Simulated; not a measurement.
# IrRu under changes of volume

One of the cells (13.924 Å³/atom); the others are scaled copies at fixed shape and fractional positions:

```
CELL_PARAMETERS angstrom
2.72491 0.00000 0.00000
-1.36246 2.35984 0.00000
0.00000 0.00000 4.33070
ATOMIC_POSITIONS crystal
Ir 0.00000 0.00000 0.50000
Ru 0.66667 0.33333 0.00000
```

The cell comes from a database or a generator and needn't be the stable form of this composition.

- Program: an electronic-structure code
- Functional: PBE
- Potentials or basis: all-electron LAPW, scalar-relativistic
- Basis error allowed: 0.0005 eV/atom
- k mesh: 11 × 11 × 6
- Occupations: fermi-dirac, width 0.05 eV
- Spin: no spin polarisation

```csv
volume (Å³/atom),energy over the lowest point (meV/atom),pressure (GPa)
13.089,?,?
13.367,46.85,21.1
13.645,17.80,12.6
13.924,2.70,5.0
14.202,0.00,-1.7
14.481,8.32,-7.7
14.759,26.44,-13.0
```

What does the run at 13.089 Å³/atom give?

Energy over the lowest point 91.59 meV/atom; pressure 30.7 GPa.

Worked out: A Birch-Murnaghan fit of order 3 (a polynomial in V^(-2/3)) to the other rows has its minimum at 14.13 Å³/atom with B0 = V·E''(V) = 332 GPa and B' = 5.0 at fixed shape and positions, which overstates the stiffness. It gives 91.54 meV/atom at 13.089 Å³/atom, against the run's 91.59, and -dE/dV = 30.6 GPa, against 30.7.

Energies are extrapolated to zero smearing.

Time and hardware: 7 timed runs behind this (PBE single point; inputs of 2 atoms) took 1.8 to 2.1 min of wall time each (median 1.9 min), on one thread of Arm Neoverse N1. Launch command: `dft run input.yaml --threads 1 --pin off --max-ram 3072MiB --backend cpu --events-out ev --progress --plain --runs-dir out`. The hosts were shared, and the program was a development build.
